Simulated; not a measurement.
# Y3Zr4: a trial structure relaxed, part 2 of 2

The task: take a trial cell of Y3Zr4 to zero force and stress.

DFT PBE, scalar-relativistic, plane waves, PAW. Earlier steps stand in the parts before.

### 4 Spin check on a coarse mesh

input.yaml

```yaml
crystal:
  lattice:
    - [6.0527163243, 0.0, 0.0]
    - [0.0, 6.0527163243, 0.0]
    - [0.0, 0.0, 6.0527163243]
  atoms:
    - { symbol: "Y", position: [0.0, 0.0, 0.5] }
    - { symbol: "Y", position: [0.5, 0.0, 0.0] }
    - { symbol: "Y", position: [0.0, 0.5, 0.0] }
    - { symbol: Zr, position: [0.6618335655, 0.3381664345, 0.3381664345], spin: 1.0 }
    - { symbol: Zr, position: [0.3381664345, 0.6618335655, 0.3381664345], spin: 1.0 }
    - { symbol: Zr, position: [0.3381664345, 0.3381664345, 0.6618335655], spin: 1.0 }
    - { symbol: Zr, position: [0.6618335655, 0.6618335655, 0.6618335655], spin: 1.0 }
basis:
  ecutwfc: 420
kpoints:
  mp_grid: { grid: [4, 4, 4] }
hamiltonian:
  xc: pbe
scf:
  occupations: { method: gaussian, width: 0.1 }
  lower_state_search: "off"
output:
  forces: true
  stress: true
  eigenvalues: true
  populations: true
magnetization:
  spin_polarized: true
```

The run is started by

```sh
dft run input.yaml --threads 1 --pin off --max-ram 2560MiB --backend cpu --events-out ev --progress --plain --runs-dir out
```

The log of the run, shortened:

```text
[...]
SCF converged after 16 iterations
Magnetization: -0.0000 μB (40.5000 up, 40.5000 down)
Absolute magnetization: 0.0001 μB (∫|ρ↑−ρ↓|, with the PAW one-centre terms)
Spin contamination: 0.0000 ħ² per cell (⟨S²⟩ above its minimum at these occupations)
[...]
Free energy (F): -28273.987874 eV
[...]
E sigma→0 (E₀):  -28273.965535 eV
Entropy (-TS):   -0.044679 eV (-6.383 meV/atom)
Fermi energy:    9.415185 eV
[...]
--- Forces (eV/Å), atoms counted from 1 ---
  atom   1  Y      0.00000000     0.00000000     0.00000000
  atom   2  Y      0.00000000     0.00000000    -0.00000000
  atom   3  Y      0.00000000     0.00000000     0.00000000
  atom   4  Zr    -0.00829167     0.00829167     0.00829167
  atom   5  Zr     0.00829167    -0.00829167     0.00829167
  atom   6  Zr     0.00829167     0.00829167    -0.00829167
  atom   7  Zr    -0.00829167    -0.00829167    -0.00829167
[...]
--- Stress (GPa, compression-positive) ---
        0.157218      -0.000000      -0.000000
        0.000000       0.157218      -0.000000
        0.000000      -0.000000       0.157218
  P = ⅓ Tr σ = 0.1572 GPa (1.572 kbar)
--- Band table (eV; the first three rows and the last of 20) ---
[...]
--- Löwdin populations: 7 sites ---
  site symbol       q [e]    m [muB]
     0      Y     10.8651    -0.0000
     1      Y     10.8651    -0.0000
     2      Y     10.8651    -0.0000
     3     Zr     12.0196     0.0000
     4     Zr     12.0196     0.0000
     5     Zr     12.0196     0.0000
     6     Zr     12.0196     0.0000
  spilling = 0.004029 (of n_electrons = 81.000000)
```

Wall time 28 s (1 thread of Intel Xeon Platinum 8375C at 2.90GHz (Ice Lake), shared host); peak memory 0.59 GiB.

Site by site:

```
atom  Löwdin electrons
  Y1             10.87
  Y2             10.87
  Y3             10.87
 Zr4             12.02
 Zr5             12.02
 Zr6             12.02
 Zr7             12.02
```

The Löwdin counts miss 0.33 of the 81 electrons, which the atomic orbitals do not span, so they are no charges.

The same cell is solved with trial moments on Zr. The largest site moment that stays is 0.00 μB and the cell's total 0.00 μB. The workflow keeps spin only above 0.25 μB on a site, so the next run goes without spin.

### 5 Relaxation on the finer mesh

The end of the coarse run is made exact in the group found at a tolerance of 0.06 Å and reduced to its primitive cell.

input.yaml

```yaml
crystal:
  lattice:
    - [6.0527163243, 0.0, 0.0]
    - [0.0, 6.0527163243, 0.0]
    - [0.0, 0.0, 6.0527163243]
  atoms:
    - { symbol: "Y", position: [0.0, 0.0, 0.5] }
    - { symbol: "Y", position: [0.5, 0.0, 0.0] }
    - { symbol: "Y", position: [0.0, 0.5, 0.0] }
    - { symbol: Zr, position: [0.6618335655, 0.3381664345, 0.3381664345] }
    - { symbol: Zr, position: [0.3381664345, 0.6618335655, 0.3381664345] }
    - { symbol: Zr, position: [0.3381664345, 0.3381664345, 0.6618335655] }
    - { symbol: Zr, position: [0.6618335655, 0.6618335655, 0.6618335655] }
basis:
  ecutwfc: 420
kpoints:
  mp_grid: { grid: [6, 6, 6] }
hamiltonian:
  xc: pbe
scf:
  occupations: { method: gaussian, width: 0.1 }
output:
  forces: true
  stress: true
  eigenvalues: true
  write_density: true
  write_potential: true
  elf: true
  volumetric_format: npy
relax:
  adjacent_minimum: "off"
  f_tol: 0.01
  max_steps: 80
  cell: { stress_tol: 0.05 }
```

The run is started by

```sh
dft run input.yaml --threads 1 --pin off --max-ram 2560MiB --backend cpu --events-out ev --progress --plain --runs-dir out
```

The log of the run, shortened:

```text
Warning: RAYON_NUM_THREADS=1 ignored (pool sized by the plan → 1); use --threads N
[...]
[... 4 set-up lines as earlier in the session ...]
[...]
Crystal: 7 atoms, lattice volume = 221.744 Å³
Basis set: ecut = 420 eV, 4385 PW (Γ), exchange–correlation on 90×90×90 points (8 copies of the dense FFT grid, shifted against one another)
Bands: 49, of which v1, the nominal top of the filled ones, is band 41 counted from 1 (40 counted from 0)
[... 1 set-up line as earlier in the session ...]
Space group: P-43m (ITA 215), of the structure as read, at distance tolerance 6.1e-5 Å
k-points: 20 of 216 (time reversal used)
[...]
  F+E_penalty+E_count = -28273.99365983 eV   max|allowed force component| = 6.101e-3 eV/Å   (the final SCF, on the basis selected at the relaxed cell)
  cell:  # Å, volume = 223.2949 Å³
    - [6.066798981895623, -1.2839532962581572e-34, 1.6049416203226966e-34]
    - [-2.5679065925163143e-34, 6.066798981895623, 6.419766481290786e-35]
    - [4.172848212839011e-34, 1.2839532962581572e-34, 6.066798981895623]
  atoms:
    - { symbol: Y, position: [-1.0235802660630818e-20, -1.0235802660630919e-20, 0.49999999999999994] }
    - { symbol: Y, position: [0.49999999999999994, -1.0235802660631088e-20, -1.023580266063084e-20] }
    - { symbol: Y, position: [-1.0235802660630803e-20, 0.49999999999999994, -1.0235802660631125e-20] }
    - { symbol: Zr, position: [0.6614312552072645, 0.3385687447927354, 0.3385687447927354] }
    - { symbol: Zr, position: [0.3385687447927354, 0.6614312552072645, 0.3385687447927354] }
    - { symbol: Zr, position: [0.3385687447927354, 0.3385687447927354, 0.6614312552072645] }
    - { symbol: Zr, position: [0.6614312552072645, 0.6614312552072645, 0.6614312552072645] }
```

Wall time 51 s (1 thread of Intel Xeon Platinum 8375C at 2.90GHz (Ice Lake), shared host); peak memory 0.58 GiB.

Step by step:

```csv
step,E - E(step 1) (eV/cell),largest force component (eV/Å),pressure (GPa),volume (Å³)
1,0.0000,0.0202,0.21,221.74
2,-0.0012,0.0061,0.01,223.29
3,-0.0013,0.0061,0.01,223.29
```

Step 1 is the start. Step 3 repeats the geometry before it on a plane-wave basis chosen anew for that cell, so its energy need not be comparable with the rows above.

|  | before | after | change |
| --- | --- | --- | --- |
| a (Å) | 6.053 | 6.067 | +0.2 % |
| b (Å) | 6.053 | 6.067 | +0.2 % |
| c (Å) | 6.053 | 6.067 | +0.2 % |
| volume (Å³/atom) | 31.68 | 31.90 | +0.7 % |
| shortest distance (Å) | 2.771 | 2.770 | 0.0 % |
| space group (0.01 Å) | P-43m | P-43m | same |

Forces and stress were held to the start's 24 operations: a distortion of lower symmetry was not tested.

Density in a lattice plane of the grid's cell (edges 6.07 and 6.07 Å, at 0.339 of the third edge), which holds Zr.

Ten even steps from '0' (0.07 e/Å³) to '9' (4.05 e/Å³):
```
100000000000000000000000
000000000000000000000000
000000000000000000000000
000000122210000000000000
000001478752000000000000
000003799984100000000000
000013898994100000000000
000002699973100000000000
000001245531000000000000
000000011110001111000000
000000000000013554210000
000000000000137999620000
000000000000149989831000
000000000000148999730000
000000000000025787410000
000000000000001222100000
000000000000000000000000
000000000000000000000000
100000000000000000000000
110000000000000000000001
```
Columns run along the first of these edges and rows up along the second, over one cell in 24 and 20 even steps from the bottom left corner. Atoms in the plane (fractional): Zr at (0.66, 0.34), Zr at (0.34, 0.66).

ELF in the same plane.

Values, 12 rows by 12 columns:
```
0.33 0.18 0.17 0.28 0.21 0.21 0.33 0.48 0.51 0.33 0.10 0.18
0.10 0.17 0.27 0.27 0.31 0.17 0.13 0.36 0.50 0.43 0.21 0.10
0.30 0.28 0.27 0.74 0.77 0.75 0.21 0.27 0.50 0.49 0.43 0.33
0.45 0.21 0.31 0.77 0.14 0.74 0.38 0.32 0.53 0.50 0.50 0.51
0.46 0.21 0.17 0.75 0.74 0.77 0.31 0.37 0.32 0.27 0.36 0.48
0.45 0.33 0.13 0.21 0.38 0.31 0.28 0.31 0.38 0.21 0.13 0.33
0.46 0.48 0.36 0.27 0.32 0.37 0.31 0.77 0.74 0.75 0.17 0.21
0.45 0.51 0.50 0.50 0.53 0.32 0.38 0.74 0.14 0.77 0.31 0.21
0.30 0.33 0.43 0.49 0.50 0.27 0.21 0.75 0.77 0.74 0.27 0.28
0.10 0.10 0.21 0.43 0.50 0.36 0.13 0.17 0.31 0.27 0.27 0.17
0.33 0.18 0.10 0.33 0.51 0.48 0.33 0.21 0.21 0.28 0.17 0.18
0.58 0.33 0.10 0.30 0.45 0.46 0.45 0.46 0.45 0.30 0.10 0.33
```
Columns run along the first of these edges and rows up along the second, over one cell in 12 and 12 even steps from the bottom left corner. Atoms in the plane (fractional): Zr at (0.66, 0.34), Zr at (0.34, 0.66).

Both are smooth fields of the valence electrons: close to the nuclei they are not physical.

Outside the cores ELF peaks at 0.56 between the atoms, 2.1 Å from Zr.

### 6 Variant: hubbard.sites [{species: Zr, l: d, u_eff: 1.0}], hubbard.double_counting amf

input.yaml

```yaml
crystal:
  lattice:
    - [6.0667989819, 0.0, 0.0]
    - [0.0, 6.0667989819, 0.0]
    - [0.0, 0.0, 6.0667989819]
  atoms:
    - { symbol: "Y", position: [0.0, 0.0, 0.5] }
    - { symbol: "Y", position: [0.5, 0.0, 0.0] }
    - { symbol: "Y", position: [0.0, 0.5, 0.0] }
    - { symbol: Zr, position: [0.6614312552, 0.3385687448, 0.3385687448] }
    - { symbol: Zr, position: [0.3385687448, 0.6614312552, 0.3385687448] }
    - { symbol: Zr, position: [0.3385687448, 0.3385687448, 0.6614312552] }
    - { symbol: Zr, position: [0.6614312552, 0.6614312552, 0.6614312552] }
basis:
  ecutwfc: 420
kpoints:
  mp_grid: { grid: [6, 6, 6] }
hamiltonian:
  xc: pbe
  hubbard: { sites: [{ species: Zr, l: d, u_eff: 1.0 }], double_counting: amf }
scf:
  occupations: { method: gaussian, width: 0.1 }
output:
  forces: true
  eigenvalues: true
  stress: true
```

The run is started by

```sh
dft run input.yaml --threads 1 --pin off --max-ram 2560MiB --backend cpu --events-out ev --progress --plain --runs-dir out
```

The log of the run:

```text
Warning: RAYON_NUM_THREADS=1 ignored (pool sized by the plan → 1); use --threads N
Y: projections on atomic orbitals take those of the free atom [Ar 3d10] 4s2 4p6 4d1 5s2, of charge +0.00 (hamiltonian.pseudopotentials.projection_atoms); the dataset's partial waves leave at most 3.7e-6 of an orbital's norm unspanned inside its sphere
Zr: projections on atomic orbitals take those of the free atom [Ar 3d10] 4s2 4p6 4d2 5s2, of charge +0.00 (hamiltonian.pseudopotentials.projection_atoms); the dataset's partial waves leave at most 4.4e-6 of an orbital's norm unspanned inside its sphere
[... 9 set-up lines as earlier in the session ...]
Crystal: 7 atoms, lattice volume = 223.295 Å³
Basis set: ecut = 420 eV, 4385 PW (Γ), exchange–correlation on 90×90×90 points (8 copies of the dense FFT grid, shifted against one another)
Bands: 49, of which v1, the nominal top of the filled ones, is band 41 counted from 1 (40 counted from 0)
[... 2 set-up lines as earlier in the session ...]
k-points: 20 of 216 (time reversal used)
[... 5 set-up lines as earlier in the session ...]
Initial density: superposition of atomic densities (chi_scale 0.1, normalization cell, long waves of neutral atoms under a Hubbard term (reshape's long-wave potential 0.00 eV rms, cloud 3.65 Å wide))
[... 2 set-up lines as earlier in the session ...]
SCF iter   1: F=—  HF=-28278.168257 eV  |F-HF|=—  |Δ(HF+E_count)|=         —  Δρ=5.30e-2  dr2=3.32e1  ethr=3.10e-3  ⟨swp⟩=6.0  Hψ=3940  notcnv=0
preconditioner: auto → Kerker (q_TF=auto, 2.304 Å⁻¹)  [metal: Δε(μ)=0.019 eV  Ē_g=2.449 eV  σ=0.100 eV  W_gap=0.11  n_scr=32 (ndim 8)  ℏωp=12.4 eV  f_vac=0.000  D(μ)=7.95/eV (n_scr^D=80)]
SCF iter   2: F=—  HF=-28274.550886 eV  |F-HF|=—  |Δ(HF+E_count)|=    3.62e0  Δρ=2.04e-2  dr2=3.26e0  ethr=3.10e-3  ⟨swp⟩=3.2  Hψ=1716  notcnv=0  defer=28
SCF iter   3: F=—  HF=-28274.108034 eV  |F-HF|=—  |Δ(HF+E_count)|=   4.43e-1  Δρ=7.38e-3  dr2=1.71e-1  ethr=3.10e-3  ⟨swp⟩=2.3  Hψ=1434  notcnv=0  defer=25
SCF iter   4: F=—  HF=-28274.080395 eV  |F-HF|=—  |Δ(HF+E_count)|=   2.76e-2  Δρ=3.23e-3  dr2=1.34e-1  ethr=2.11e-4  ⟨swp⟩=2.4  Hψ=1872  notcnv=0  defer=22
SCF iter   5: F=—  HF=-28274.069806 eV  |F-HF|=—  |Δ(HF+E_count)|=   1.06e-2  Δρ=1.75e-3  dr2=2.48e-2  ethr=1.66e-4  ⟨swp⟩=2.1  Hψ=1261  notcnv=0  defer=22
SCF iter   6: F=—  HF=-28274.067319 eV  |F-HF|=—  |Δ(HF+E_count)|=   2.49e-3  Δρ=4.96e-4  dr2=1.89e-3  ethr=3.06e-5  ⟨swp⟩=1.9  Hψ=1091  notcnv=0  defer=22
SCF iter   7: F=—  HF=-28274.067071 eV  |F-HF|=—  |Δ(HF+E_count)|=   2.48e-4  Δρ=1.02e-4  dr2=6.22e-5  ethr=2.33e-6  ⟨swp⟩=2.0  Hψ=1167  notcnv=0  defer=22
SCF iter   8: F=—  HF=-28274.066938 eV  |F-HF|=—  |Δ(HF+E_count)|=   1.34e-4  Δρ=3.75e-5  dr2=1.24e-5  ethr=7.68e-8  ⟨swp⟩=2.0  Hψ=1206  notcnv=0  defer=22
SCF iter   9: F=—  HF=-28274.066937 eV  |F-HF|=—  |Δ(HF+E_count)|=   1.02e-6  Δρ=7.26e-6  dr2=2.26e-7  ethr=1.53e-8  ⟨swp⟩=2.0  Hψ=1170  notcnv=0  defer=22
SCF iter  10: F=-28274.066937 eV  HF=-28274.066937 eV  |F-HF|=9.75e-10  |Δ(HF+E_count)|=   1.38e-8  Δρ=1.74e-6  dr2=8.48e-9  ethr=1.23e-10  ⟨swp⟩=11.6  Hψ=3933  notcnv=0
SCF 1 converged in 10 iterations: F = -28274.066937 eV  dr2 = 8.48e-9
SCF converged after 10 iterations
Free energy (F): -28274.066937 eV
Harris-Foulkes:  -28274.066937 eV  (|F-HF|=9.75e-10)
Internal energy: -28274.022181 eV  (E = F + TS)
E sigma→0 (E₀):  -28274.044559 eV
Entropy (-TS):   -0.044756 eV (-6.394 meV/atom)
Fermi energy:    9.325767 eV
--- Per-component energies (eV) ---
  E_band       = -963.553195
  E_kinetic    = 2249.645774
  E_local      = -5797.507886  (includes V_loc(G=0)·N_el)
  E_nonlocal   = 483.623570
  E_hartree    = 1970.604573
  E_xc         = -1161.313886
  E_vxc        = -1354.218411  (∫ρ·V_xc dr)
  E_hubbard    = -0.085236  (on-site DFT+U / exact-exchange correction)
  E_vhub       = -0.170467  (the Hubbard potential's part of the band-sum identity)
  E_paw        = -20295.980084  (= ΣΔE_a)
  E_vpaw       = -486.133357  (= ΣTr[D̂ρ^β])
  E_aug_tail   = 0.000113  (compensation charges beyond the density's cutoff)
  E_ewald      = -5723.009119
  E_smearing   = -0.044756  (= −TS)
  E_closure    = -0.000000  (closes the sum)
  Σ components = -28274.066937   (vs F -28274.066937, Δ=0.00e0)
DFT+U double counting: amf (around mean field; hamiltonian.hubbard.double_counting)
--- Forces (eV/Å), atoms counted from 1 ---
  atom   1  Y      0.00000000    -0.00000000    -0.00000000
  atom   2  Y      0.00000000    -0.00000000    -0.00000000
  atom   3  Y      0.00000000    -0.00000000     0.00000000
  atom   4  Zr     0.00836261    -0.00836261    -0.00836261
  atom   5  Zr    -0.00836261     0.00836261    -0.00836261
  atom   6  Zr    -0.00836261    -0.00836261     0.00836261
  atom   7  Zr     0.00836261     0.00836261     0.00836261
  max |Σ_I F_I| component: 1.04e-17 eV/Å
--- Stress (GPa, compression-positive) ---
        0.042190      -0.000000      -0.000000
       -0.000000       0.042190      -0.000000
       -0.000000      -0.000000       0.042190
  P = ⅓ Tr σ = 0.0422 GPa (0.422 kbar)
--- Band table (eV; the first three rows and the last of 20) ---
  k-point 0: bands = ["-39.0989", "-38.8612", "-38.8612", "-38.8612", "-33.5483", "-33.5455", "-33.5455", "-17.9721", "-17.4201", "-17.4201", "-17.4201", "-17.2533", "-17.2533", "-16.8102", "-16.8102", "-16.8102", "-16.5941", "-16.5941", "-16.5941", "-13.5739", "-13.5739", "-13.5739", "-13.5203", "-13.5203", "-13.5203", "-13.5167", "-13.5167", "-13.5167", "4.9994", "7.3609", "7.8277", "7.8277", "7.8277", "7.9304", "7.9304", "8.7848", "8.7848", "8.7848", "8.8614", "8.8614", "9.1167", "9.4387", "9.4387", "9.4387", "11.3112", "11.3112", "11.3112", "11.7169", "11.7169"]
  k-point 1: bands = ["-39.0987", "-38.8614", "-38.8612", "-38.8612", "-33.5481", "-33.5456", "-33.5456", "-17.9749", "-17.4242", "-17.4242", "-17.4216", "-17.2598", "-17.2517", "-16.8066", "-16.8066", "-16.8023", "-16.5921", "-16.5921", "-16.5890", "-13.5727", "-13.5727", "-13.5725", "-13.5253", "-13.5212", "-13.5212", "-13.5186", "-13.5186", "-13.5183", "5.1539", "7.3407", "7.7184", "7.8510", "7.8510", "7.8794", "8.0336", "8.6898", "8.7387", "8.8669", "8.8669", "8.9183", "9.0650", "9.4739", "9.4739", "9.8348", "10.8662", "11.0621", "11.0621", "11.3428", "11.5697"]
  k-point 2: bands = ["-39.0982", "-38.8618", "-38.8612", "-38.8612", "-33.5475", "-33.5460", "-33.5457", "-17.9803", "-17.4323", "-17.4323", "-17.4245", "-17.2722", "-17.2487", "-16.7996", "-16.7996", "-16.7871", "-16.5881", "-16.5881", "-16.5789", "-13.5699", "-13.5699", "-13.5683", "-13.5368", "-13.5243", "-13.5243", "-13.5216", "-13.5216", "-13.5215", "5.5967", "7.0671", "7.4244", "7.7745", "7.8990", "7.8990", "8.2881", "8.6212", "8.6929", "9.0726", "9.0726", "9.0944", "9.2077", "9.5762", "9.5762", "10.1204", "10.2154", "10.5182", "10.5182", "11.0458", "11.3374"]
  k-point 19: bands = ["-39.0969", "-38.8618", "-38.8618", "-38.8618", "-33.5463", "-33.5463", "-33.5463", "-17.9826", "-17.4261", "-17.4261", "-17.4261", "-17.2428", "-17.2428", "-16.7974", "-16.7974", "-16.7974", "-16.6041", "-16.6041", "-16.6041", "-13.6080", "-13.5437", "-13.5437", "-13.5392", "-13.5392", "-13.5392", "-13.5074", "-13.5074", "-13.5074", "7.1616", "7.3556", "7.3556", "7.3556", "7.8913", "8.4257", "8.4257", "8.4257", "8.8329", "8.8329", "8.8426", "8.8426", "8.8426", "9.3561", "9.3561", "9.3561", "9.8707", "9.8707", "9.8707", "10.2011", "11.5327"]
Occupation matrices written to <dir>
```

It took 21 s on 1 thread of Intel Xeon Platinum 8375C at 2.90GHz (Ice Lake), shared host; peak memory 0.71 GiB.

```
    run     ending                                         energy change  pressure (GPa)  gap (eV)  force (eV/Å)  cycles  time
 step 5  converged                                                     0             0.0      0.00          0.01       -  51 s
variant  converged  -10.5 meV/atom (U changed: no physical gain or loss)             0.0      0.00          0.01      10  21 s
```

Changing the Hubbard U moves the energy by -10.5 meV/atom. The U term adds an energy of its own, so the shift says nothing about which run is better.

### 7 Results

The summary covers parts 1 to 2. Changes of volume or cell count from the first structure of part 1.

| quantity | value |
| --- | --- |
| symmetry at the end (tolerance 0.05 Å) | space group P-43m (No. 215) |
| conventional cell | a = 6.067 Å, b = 6.067 Å, c = 6.067 Å, α = 90.00°, β = 90.00°, γ = 90.00° |
| volume | 31.90 Å³/atom |
| energy over the elements | +1.05 eV/atom |
| gap on the mesh | none (metal) |

In words: The space group P-43m (No. 215) is kept, and the volume per atom grows by 49.8 % from the first guess. With a positive formation energy it can't be a ground state. No finished test with a distortion of lower symmetry is shown, so the end may be a saddle point. Other magnetic orders were not searched.
